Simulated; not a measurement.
# Molecular dynamics of Mg12SiO12F4

Input file:

```yaml
crystal:
  lattice:
    - [5.958223, 0.0, 0.0]
    - [2.979112, 5.159973, 0.0]
    - [0.0, 0.0, 21.081086]
  atoms:
    - { symbol: Mg, position: [0.0, 0.0, 0.0474359] }
    - { symbol: O, position: [0.3333333, 0.8333333, 0.1051282] }
    - { symbol: Mg, position: [0.0, 0.5, 0.0474359] }
    - { symbol: O, position: [0.3333333, 0.3333333, 0.1051282] }
    - { symbol: Mg, position: [0.5, 0.0, 0.0474359] }
    - { symbol: O, position: [0.8333333, 0.8333333, 0.1051282] }
    - { symbol: Mg, position: [0.5, 0.5, 0.0474359] }
    - { symbol: O, position: [0.8333333, 0.3333333, 0.1051282] }
    - { symbol: Mg, position: [0.6666667, 0.6666667, 0.1628206] }
    - { symbol: O, position: [1.0, 0.5, 0.2205129] }
    - { symbol: Mg, position: [0.6666667, 0.1666667, 0.1628206] }
    - { symbol: O, position: [0.0, 0.0, 0.2205129] }
    - { symbol: Mg, position: [0.1666667, 0.6666667, 0.1628206] }
    - { symbol: O, position: [0.5, 0.5, 0.2205129] }
    - { symbol: Mg, position: [0.1666667, 0.1666667, 0.1628206] }
    - { symbol: O, position: [0.5, 1.0, 0.2205129] }
    - { symbol: Mg, position: [0.3333333, 0.3333333, 0.2782053] }
    - { symbol: O, position: [0.6666667, 0.1666667, 0.3358976] }
    - { symbol: Mg, position: [0.3333333, 0.8333333, 0.2782053] }
    - { symbol: O, position: [0.6666667, 0.6666667, 0.3358976] }
    - { symbol: Mg, position: [0.8333333, 0.3333333, 0.2782053] }
    - { symbol: O, position: [0.1666667, 0.1666667, 0.3358976] }
    - { symbol: Mg, position: [0.8333333, 0.8333333, 0.2782053] }
    - { symbol: O, position: [0.1666667, 0.6666667, 0.3358976] }
    - { symbol: Si, position: [0.4408641, 0.5769133, 0.560775] }
    - { symbol: F, position: [0.3757089, 0.3691261, 0.536133] }
    - { symbol: F, position: [0.7135772, 0.5117849, 0.536133] }
    - { symbol: F, position: [0.2332372, 0.8496086, 0.536133] }
    - { symbol: F, position: [0.4408641, 0.5769133, 0.634775] }
basis:
  ecutwfc: 420.0
kpoints:
  mp_grid: { grid: [2, 2, 1] }
hamiltonian:
  xc: pbe
  pseudopotentials: { kind: paw, paw: { folder: soft_1 } }
scf:
  occupations: { method: fermi_dirac, width: 0.05 }
  lower_state_search: "off"
md:
  timestep: 1.5
  n_steps: 410
  ensemble: nve
  initial_velocities: zero
  seed: 11458
  initial_site_velocities:
    - { site: 24, velocity: [0.010414, 0.0, -0.028611] }
    - { site: 25, velocity: [0.010414, 0.0, -0.028611] }
    - { site: 26, velocity: [0.010414, 0.0, -0.028611] }
    - { site: 27, velocity: [0.010414, 0.0, -0.028611] }
    - { site: 28, velocity: [0.010414, 0.0, -0.028611] }
  constraints: [{ sites: [0, 1, 2, 3, 4, 5, 6, 7] }]
```

Command:

```bash
$ dft run input.yaml --threads 2 --pin off --max-ram 5120MiB --backend cpu --events-out ev --progress --plain --runs-dir out
```

It starts from an unrelaxed structure (largest force component 1.87 eV/Å).

Output, in part (step lines):

```
md step     0: t =     0.00 fs  T =  1842.0 K  F+E_penalty+E_count = -33782.35303227 eV  E_kin = 4.999989 eV  conserved = -33777.35304370 eV  (18 SCF iters)
md step     1: t =     1.50 fs  T =  1849.5 K  F+E_penalty+E_count = -33782.37364734 eV  E_kin = 5.020449 eV  conserved = -33777.35319878 eV  (8 SCF iters)
md step     2: t =     3.00 fs  T =  1870.9 K  F+E_penalty+E_count = -33782.43212819 eV  E_kin = 5.078482 eV  conserved = -33777.35364578 eV  (8 SCF iters)
md step     3: t =     4.50 fs  T =  1903.6 K  F+E_penalty+E_count = -33782.52145397 eV  E_kin = 5.167153 eV  conserved = -33777.35430086 eV  (9 SCF iters)
md step     4: t =     6.00 fs  T =  1943.8 K  F+E_penalty+E_count = -33782.63123999 eV  E_kin = 5.276240 eV  conserved = -33777.35499970 eV  (9 SCF iters)
md step     5: t =     7.50 fs  T =  1987.6 K  F+E_penalty+E_count = -33782.75064477 eV  E_kin = 5.395347 eV  conserved = -33777.35529795 eV  (9 SCF iters)
md step     6: t =     9.00 fs  T =  2032.4 K  F+E_penalty+E_count = -33782.87252490 eV  E_kin = 5.516900 eV  conserved = -33777.35562487 eV  (7 SCF iters)
md step     7: t =    10.50 fs  T =  2075.9 K  F+E_penalty+E_count = -33782.99097674 eV  E_kin = 5.635015 eV  conserved = -33777.35596167 eV  (10 SCF iters)
[... lines left out ...]
md step   410: t =   615.00 fs  T =  1968.1 K  F+E_penalty+E_count = -33782.70489029 eV  E_kin = 5.342227 eV  conserved = -33777.36266333 eV  (16 SCF iters)
```

The steps, from the saved trajectory:

| time (fs) | T (K) | potential energy less start (eV) | conserved less start (meV/atom) |
| --- | --- | --- | --- |
| 0 | 1842 | 0.000 | 0.00 |
| 19.5 | 2225 | -1.042 | -0.12 |
| 39 | 2040 | -0.538 | -0.07 |
| 58.5 | 2053 | -0.576 | -0.08 |
| 78 | 1856 | -0.044 | -0.16 |
| 97.5 | 1445 | 1.075 | -0.10 |
| 117 | 1382 | 1.240 | -0.24 |
| 136.5 | 1153 | 1.866 | -0.12 |
| 156 | 1085 | 2.053 | -0.08 |
| 175.5 | 951 | 2.412 | -0.23 |
| 195 | 991 | 2.306 | -0.18 |
| 214.5 | 1142 | 1.896 | -0.16 |
| 234 | 1522 | 0.864 | -0.11 |
| 253.5 | 1859 | -0.052 | -0.19 |
| 273 | 2204 | -0.992 | -0.32 |
| 292.5 | 1752 | 0.239 | -0.18 |
| 312 | 1446 | 1.070 | -0.15 |
| 331.5 | 1682 | 0.427 | -0.25 |
| 351 | 1621 | 0.590 | -0.33 |
| 370.5 | 1255 | 1.587 | -0.25 |
| 390 | 1457 | 1.039 | -0.22 |
| 409.5 | 1346 | 1.343 | -0.15 |
| 429 | 1729 | 0.293 | -0.44 |
| 448.5 | 2193 | -0.965 | -0.46 |
| 468 | 2006 | -0.452 | -0.24 |
| 487.5 | 1984 | -0.393 | -0.24 |
| 507 | 1895 | -0.149 | -0.15 |
| 526.5 | 1950 | -0.300 | -0.28 |
| 546 | 1794 | 0.119 | -0.37 |
| 565.5 | 1586 | 0.684 | -0.35 |
| 585 | 1875 | -0.101 | -0.37 |
| 604.5 | 1740 | 0.274 | -0.13 |

All steps were run. The conserved energy stayed within 0.7 meV per atom of its start (net change -0.33 meV per atom), so the integration is sound. A run of 0.61 ps of so small a system gives no equilibrium averages. Limits of this set-up: coarse k mesh, slab without dipole correction, no dispersion correction for a molecule that may bind weakly.

Mean squared displacements from the first frame to the last: Mg 1.16 Å², O 1.37 Å², Si 20.87 Å², F 23.82 Å².

Last frame:

```xyz
29
Lattice="5.9582 0.0000 0.0000 2.9791 5.1600 0.0000 0.0000 0.0000 21.0811" Properties=species:S:1:pos:R:3
Mg 0.000 0.000 1.000
O 4.469 4.300 2.216
Mg 1.490 2.580 1.000
O 2.979 1.720 2.216
Mg 2.979 0.000 1.000
O 7.448 4.300 2.216
Mg 4.469 2.580 1.000
O 5.958 1.720 2.216
Mg 5.756 3.333 3.617
O 7.251 2.379 4.745
Mg 4.551 0.717 3.465
O -0.053 -0.261 4.738
Mg 2.845 3.379 3.558
O 4.163 2.502 4.460
Mg 1.406 0.814 3.624
O 6.005 5.082 4.253
Mg 3.134 1.586 8.675
O 4.989 2.036 6.784
Mg 3.901 3.986 6.467
O 8.168 3.480 7.438
Mg 6.988 1.814 6.565
O 1.990 0.372 7.045
Mg 6.527 5.905 5.787
O 4.497 0.977 7.677
Si 7.636 4.093 8.856
F 7.763 2.606 9.535
F 10.425 2.211 9.841
F 8.618 5.019 9.801
F 6.264 4.852 9.351
```

Run time: 44 min on 2 threads of Intel(R) Xeon(R) Platinum 8488C (Sapphire Rapids), on a shared host, peak memory 1.6 GiB.
